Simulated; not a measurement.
# TiAu: a line through an energy map

One line of a two-coordinate grid on TiAu (Pm-3m, No. 221; 2 atoms in the cell): c/a of the conventional cell is varied, at volume per atom = 17.38 Å³.

Method: DFT PBE, scalar-relativistic, plane waves, PAW.

## (1) The structure to begin with

It takes space group Pm-3m (No. 221, cubic). Conventional cell: a = 3.264 Å, b = 3.264 Å, c = 3.264 Å, α = 90.00°, β = 90.00°, γ = 90.00°. Around Ti (site symmetry m-3m) lie 8 Au at 2.83 Å. Au (site symmetry m-3m) is surrounded by 8 Ti at 2.83 Å.

As a file:

```
CELL_PARAMETERS angstrom
3.26355 0.00000 0.00000
0.00000 3.26355 0.00000
0.00000 0.00000 3.26355
ATOMIC_POSITIONS crystal
Ti 0.50000 0.50000 0.50000
Au 0.00000 0.00000 0.00000
```

This cell was relaxed beforehand with the same method: volume 17.38 Å³/atom, gap on the mesh none (metal).

## (2) What is varied

The energy is mapped over volume and the cell's shape.

First coordinate, volume per atom: 5 values from 14.60 to 20.16 Å³. Second coordinate, c/a of the conventional cell: 7 values from 0.831 to 1.449.

Nothing else is relaxed (symmetry fixes all fractional coordinates). Energies count from the relaxed crystal. Points are written as (first, second).

## (3) Point (17.38 Å³, 0.831)

input.yaml reads:

```yaml
crystal:
  lattice:
    - [3.4716958367, 0.0, 0.0]
    - [0.0, 3.4716958367, 0.0]
    - [0.0, 0.0, 2.8839377315]
  atoms:
    - { symbol: Ti, position: [0.5, 0.5, 0.5] }
    - { symbol: Au, position: [0.0, 0.0, 0.0] }
basis:
  ecutwfc: 520.0
kpoints:
  mp_grid: { grid: [16, 16, 16] }
hamiltonian:
  xc: pbe
scf:
  occupations: { method: gaussian, width: 0.15 }
output:
  forces: true
  stress: true
  eigenvalues: true
```

Run with:

```console
$ dft run input.yaml --threads 1 --pin off --max-ram 2048MiB --backend cpu --events-out ev --progress --plain --runs-dir out
```

The program printed (excerpt; [...] marks lines left out):

```text
Warning: RAYON_NUM_THREADS=1 ignored (pool sized by the plan → 1); use --threads N
[...]
Pseudopotentials: kind: paw
Pseudopotential: Ti, paw, valence charge 12, recommended cutoff 420 eV (normal), Ti.paw
Pseudopotential: Au, paw, valence charge 19, recommended cutoff 420 eV (normal), Au.paw
Functional definition: PBE
[...]
Crystal: 2 atoms, lattice volume = 34.759 Å³
Basis set: ecut = 520 eV, 955 PW (Γ), exchange–correlation on 54×54×48 points (8 copies of the dense FFT grid, shifted against one another)
Bands: 20, of which v1, the nominal top of the filled ones, is band 16 counted from 1 (15 counted from 0)
Symmetry: 16 space group operations
Space group: P4/mmm (ITA 123), of the structure as read, at distance tolerance 3.3e-5 Å
k-points: 405 of 4096
[...]
SCF iter   1: F=—  HF=-15649.659968 eV  |F-HF|=—  |Δ(HF+E_count)|=         —  Δρ=3.08e-3  dr2=1.85e-3  ethr=1.77e-3  ⟨swp⟩=4.4  Hψ=29818  notcnv=0
[...]
SCF iter   6: F=-15649.660658 eV  HF=-15649.660658 eV  |F-HF|=2.15e-10  |Δ(HF+E_count)|=  2.98e-10  Δρ=4.65e-6  dr2=4.19e-9  ethr=2.43e-10  ⟨swp⟩=2.7  Hψ=27712  notcnv=0
[...]
SCF converged after 6 iterations
Free energy (F): -15649.660658 eV
[...]
E sigma→0 (E₀):  -15649.642919 eV
Entropy (-TS):   -0.035477 eV (-17.739 meV/atom)
Fermi energy:    17.138667 eV
[...]
--- Forces (eV/Å), atoms counted from 1 ---
  atom   1  Ti     0.00000000     0.00000000     0.00000000
  atom   2  Au     0.00000000    -0.00000000     0.00000000
[...]
--- Stress (GPa, compression-positive) ---
       -0.544729       0.000000       0.000000
        0.000000      -0.544729       0.000000
        0.000000       0.000000       0.002607
  P = ⅓ Tr σ = -0.3623 GPa (-3.623 kbar)
--- Band table (eV; the first three rows and the last of 405) ---
  k-point 0: bands = ["-89.0992", "-40.4904", "-40.4904", "-40.4597", "-40.1986", "-16.4947", "-16.4947", "-16.0870", "8.4975", "10.7669", "11.0060", "12.3241", "13.2374", "13.2374", "16.8155", "17.8260", "19.0591", "19.3659", "19.3659", "22.1754"]
[...]
```

Wall time 17 s (1 thread of Arm Neoverse V1, shared host); peak memory 0.56 GiB.

On the map this point reads −5 meV/atom.

## (4) Grid point (17.38 Å³, 0.911)

Edit input.yaml of step 3 so:

```diff
@@ -2,5 +2,5 @@
   lattice:
-    - [3.4716958367, 0.0, 0.0]
-    - [0.0, 3.4716958367, 0.0]
-    - [0.0, 0.0, 2.8839377315]
+    - [3.3659230343, 0.0, 0.0]
+    - [0.0, 3.3659230343, 0.0]
+    - [0.0, 0.0, 3.0680388458]
   atoms:
```

Run with:

```console
$ dft run input.yaml --threads 1 --pin off --max-ram 2048MiB --backend cpu --events-out ev --progress --plain --runs-dir out
```

The program printed (excerpt; [...] marks lines left out):

```text
[...]
SCF converged after 6 iterations
Free energy (F): -15649.655927 eV
[...]
E sigma→0 (E₀):  -15649.636007 eV
Entropy (-TS):   -0.039840 eV (-19.920 meV/atom)
Fermi energy:    17.169030 eV
[...]
--- Forces (eV/Å), atoms counted from 1 ---
  atom   1  Ti     0.00000000    -0.00000000    -0.00000000
  atom   2  Au     0.00000000     0.00000000     0.00000000
[...]
--- Stress (GPa, compression-positive) ---
        0.066212       0.000000       0.000000
        0.000000       0.066212      -0.000000
        0.000000      -0.000000      -0.628262
  P = ⅓ Tr σ = -0.1653 GPa (-1.653 kbar)
--- Band table (eV; the first three rows and the last of 405) ---
  k-point 0: bands = ["-89.0478", "-40.4443", "-40.4443", "-40.4247", "-40.2782", "-16.5208", "-16.5208", "-16.3280", "8.5530", "10.9473", "11.0172", "12.5871", "13.0110", "13.0110", "17.1611", "17.6510", "19.0473", "19.1706", "19.1706", "22.9952"]
[...]
```

Run time: 16 s. Hardware: 1 thread of Arm Neoverse V1, shared host; peak memory 0.56 GiB.

That is −3.0 meV/atom from the zero.

## (5) The run at (17.38 Å³, 1.097)

Edit input.yaml of step 4 so:

```diff
@@ -2,5 +2,5 @@
   lattice:
-    - [3.3659230343, 0.0, 0.0]
-    - [0.0, 3.3659230343, 0.0]
-    - [0.0, 0.0, 3.0680388458]
+    - [3.1642758287, 0.0, 0.0]
+    - [0.0, 3.1642758287, 0.0]
+    - [0.0, 0.0, 3.4715270117]
   atoms:
```

Run with:

```console
$ dft run input.yaml --threads 1 --pin off --max-ram 2048MiB --backend cpu --events-out ev --progress --plain --runs-dir out
```

The program printed (excerpt; [...] marks lines left out):

```text
Warning: RAYON_NUM_THREADS=1 ignored (pool sized by the plan → 1); use --threads N
[...]
[... 4 set-up lines as earlier in the session ...]
[...]
Crystal: 2 atoms, lattice volume = 34.759 Å³
Basis set: ecut = 520 eV, 937 PW (Γ), exchange–correlation on 48×48×54 points (8 copies of the dense FFT grid, shifted against one another)
Bands: 20, of which v1, the nominal top of the filled ones, is band 16 counted from 1 (15 counted from 0)
[... 2 set-up lines as earlier in the session ...]
k-points: 405 of 4096
[...]
SCF iter   1: F=—  HF=-15649.661429 eV  |F-HF|=—  |Δ(HF+E_count)|=         —  Δρ=3.47e-3  dr2=1.71e-3  ethr=1.77e-3  ⟨swp⟩=4.4  Hψ=29599  notcnv=0
[...]
SCF iter   6: F=-15649.662325 eV  HF=-15649.662325 eV  |F-HF|=1.71e-9  |Δ(HF+E_count)|=   1.28e-8  Δρ=3.64e-6  dr2=3.89e-9  ethr=8.44e-11  ⟨swp⟩=1.9  Hψ=27845  notcnv=0
[...]
SCF converged after 6 iterations
Free energy (F): -15649.662325 eV
[...]
E sigma→0 (E₀):  -15649.641324 eV
Entropy (-TS):   -0.042003 eV (-21.001 meV/atom)
Fermi energy:    17.155818 eV
[...]
--- Forces (eV/Å), atoms counted from 1 ---
  atom   1  Ti     0.00000000    -0.00000000    -0.00000000
  atom   2  Au    -0.00000000     0.00000000     0.00000000
[...]
--- Stress (GPa, compression-positive) ---
       -1.084123      -0.000000       0.000000
       -0.000000      -1.084123      -0.000000
        0.000000      -0.000000       1.236908
  P = ⅓ Tr σ = -0.3104 GPa (-3.104 kbar)
--- Band table (eV; the first three rows and the last of 405) ---
  k-point 0: bands = ["-89.0507", "-40.4561", "-40.4324", "-40.4324", "-40.2797", "-16.5546", "-16.4110", "-16.4110", "8.5550", "10.9720", "11.0013", "12.7533", "12.7533", "13.0998", "17.1966", "17.6055", "19.0921", "19.0921", "19.1870", "22.1922"]
[...]
```

It took 15 s on 1 thread of Arm Neoverse V1, shared host; peak memory 0.55 GiB.

Energy on the map's scale: −6 meV/atom.

## (6) Point (17.38 Å³, 1.204)

Edit input.yaml of step 5 so:

```diff
@@ -2,5 +2,5 @@
   lattice:
-    - [3.1642758287, 0.0, 0.0]
-    - [0.0, 3.1642758287, 0.0]
-    - [0.0, 0.0, 3.4715270117]
+    - [3.0679644195, 0.0, 0.0]
+    - [0.0, 3.0679644195, 0.0]
+    - [0.0, 0.0, 3.6929087717]
   atoms:
```

Run with:

```console
$ dft run input.yaml --threads 1 --pin off --max-ram 2048MiB --backend cpu --events-out ev --progress --plain --runs-dir out
```

The program printed (excerpt; [...] marks lines left out):

```text
Warning: RAYON_NUM_THREADS=1 ignored (pool sized by the plan → 1); use --threads N
[...]
[... 4 set-up lines as earlier in the session ...]
[...]
Crystal: 2 atoms, lattice volume = 34.759 Å³
Basis set: ecut = 520 eV, 937 PW (Γ), exchange–correlation on 48×48×60 points (8 copies of the dense FFT grid, shifted against one another)
Bands: 20, of which v1, the nominal top of the filled ones, is band 16 counted from 1 (15 counted from 0)
[... 2 set-up lines as earlier in the session ...]
k-points: 405 of 4096
[...]
SCF iter   1: F=—  HF=-15649.704583 eV  |F-HF|=—  |Δ(HF+E_count)|=         —  Δρ=2.09e-3  dr2=7.14e-4  ethr=1.77e-3  ⟨swp⟩=4.4  Hψ=29609  notcnv=0
[...]
SCF iter   6: F=-15649.705399 eV  HF=-15649.705399 eV  |F-HF|=1.85e-9  |Δ(HF+E_count)|=  2.71e-10  Δρ=3.51e-6  dr2=4.70e-9  ethr=1.60e-10  ⟨swp⟩=2.2  Hψ=26729  notcnv=0
[...]
SCF converged after 6 iterations
Free energy (F): -15649.705399 eV
[...]
E sigma→0 (E₀):  -15649.687334 eV
Entropy (-TS):   -0.036129 eV (-18.065 meV/atom)
Fermi energy:    17.099206 eV
[...]
--- Forces (eV/Å), atoms counted from 1 ---
  atom   1  Ti     0.00000000     0.00000000     0.00000000
  atom   2  Au     0.00000000     0.00000000     0.00000000
[...]
--- Stress (GPa, compression-positive) ---
       -2.389204       0.000000       0.000000
        0.000000      -2.389204       0.000000
        0.000000       0.000000       1.006423
  P = ⅓ Tr σ = -1.2573 GPa (-12.573 kbar)
--- Band table (eV; the first three rows and the last of 405) ---
  k-point 0: bands = ["-89.0784", "-40.4933", "-40.4460", "-40.4460", "-40.2293", "-16.5562", "-16.3157", "-16.3157", "8.5168", "10.9052", "10.9670", "12.7427", "12.7427", "13.3528", "16.9344", "17.6061", "19.1461", "19.1461", "19.3380", "20.7147"]
[...]
```

It took 15 s on 1 thread of Arm Neoverse V1, shared host; peak memory 0.56 GiB.

On the map this point reads −28 meV/atom.

## (7) Point (17.38 Å³, 1.321)

Edit input.yaml of step 6 so:

```diff
@@ -2,5 +2,5 @@
   lattice:
-    - [3.0679644195, 0.0, 0.0]
-    - [0.0, 3.0679644195, 0.0]
-    - [0.0, 0.0, 3.6929087717]
+    - [2.9745527808, 0.0, 0.0]
+    - [0.0, 2.9745527808, 0.0]
+    - [0.0, 0.0, 3.9284918576]
   atoms:
```

Run with:

```console
$ dft run input.yaml --threads 1 --pin off --max-ram 2048MiB --backend cpu --events-out ev --progress --plain --runs-dir out
```

The program printed (excerpt; [...] marks lines left out):

```text
[...]
SCF converged after 6 iterations
Free energy (F): -15649.740397 eV
[...]
E sigma→0 (E₀):  -15649.724350 eV
Entropy (-TS):   -0.032094 eV (-16.047 meV/atom)
Fermi energy:    17.041770 eV
[...]
--- Forces (eV/Å), atoms counted from 1 ---
  atom   1  Ti     0.00000000     0.00000000     0.00000000
  atom   2  Au    -0.00000000     0.00000000     0.00000000
[...]
--- Stress (GPa, compression-positive) ---
       -2.807568       0.000000       0.000000
        0.000000      -2.807568       0.000000
        0.000000       0.000000      -1.711466
  P = ⅓ Tr σ = -2.4422 GPa (-24.422 kbar)
--- Band table (eV; the first three rows and the last of 405) ---
  k-point 0: bands = ["-89.1001", "-40.5199", "-40.4521", "-40.4521", "-40.1792", "-16.5427", "-16.2146", "-16.2146", "8.4596", "10.8009", "10.9284", "12.8195", "12.8195", "13.6134", "16.6695", "17.3998", "19.2114", "19.2114", "19.4142", "19.5345"]
[...]
```

It took 15 s on 1 thread of Arm Neoverse V1, shared host; peak memory 0.55 GiB.

On the map this point reads −45 meV/atom.

## (8) Point (17.38 Å³, 1.449)

Edit input.yaml of step 7 so:

```diff
@@ -2,5 +2,5 @@
   lattice:
-    - [2.9745527808, 0.0, 0.0]
-    - [0.0, 2.9745527808, 0.0]
-    - [0.0, 0.0, 3.9284918576]
+    - [2.8840333423, 0.0, 0.0]
+    - [0.0, 2.8840333423, 0.0]
+    - [0.0, 0.0, 4.178964313]
   atoms:
```

Run with:

```console
$ dft run input.yaml --threads 1 --pin off --max-ram 2048MiB --backend cpu --events-out ev --progress --plain --runs-dir out
```

The program printed (excerpt; [...] marks lines left out):

```text
[...]
SCF converged after 6 iterations
Free energy (F): -15649.718842 eV
[...]
E sigma→0 (E₀):  -15649.702437 eV
Entropy (-TS):   -0.032810 eV (-16.405 meV/atom)
Fermi energy:    16.996722 eV
[...]
--- Forces (eV/Å), atoms counted from 1 ---
  atom   1  Ti     0.00000000     0.00000000     0.00000000
  atom   2  Au    -0.00000000     0.00000000     0.00000000
[...]
--- Stress (GPa, compression-positive) ---
       -2.018730       0.000000       0.000000
        0.000000      -2.018730       0.000000
        0.000000       0.000000      -5.877972
  P = ⅓ Tr σ = -3.3051 GPa (-33.051 kbar)
--- Band table (eV; the first three rows and the last of 405) ---
  k-point 0: bands = ["-89.1163", "-40.5317", "-40.4544", "-40.4544", "-40.1094", "-16.4984", "-16.0865", "-16.0865", "8.3813", "10.6371", "10.8890", "12.9716", "12.9716", "13.8747", "16.4332", "17.0270", "18.2862", "19.2988", "19.2988", "19.7891"]
[...]
```

Run time: 15 s. Hardware: 1 thread of Arm Neoverse V1, shared host; peak memory 0.56 GiB.

Energy on the map's scale: −34 meV/atom.

## (9) The line in numbers

```
c/a of the conventional cell  step  energy (meV/atom)  slope (meV/atom per unit)  pressure (GPa)
                       0.831     3                 −5                        −48           −0.36
                       0.911     4               −3.0                         55           −0.17
                       1.000     –                  0                          0            0.02
                       1.097     5                 −6                       −153           −0.31
                       1.204     6                −28                       −204           −1.26
                       1.321     7                −45                        −60           −2.44
                       1.449     8                −34                        193           −3.31
```

Energies count from the relaxed crystal. Rows without a step come from runs not printed here or follow by symmetry. Slopes come from the forces (and the stress, where the cell changes), not from differences of energies.

In words: Along the line the energy is lowest at 1.321, −45 meV/atom from the zero. Energies and slopes round the minimum, fitted together, put the minimum at 1.3466, with a curvature of about 2400 meV/atom per (unit)². The highest point computed, at 1.000, lies 45 meV/atom above the lowest. This is one cut through a surface in two coordinates; it holds the lowest point sampled, which need not be a minimum. Spin-orbit coupling is left out for Au.
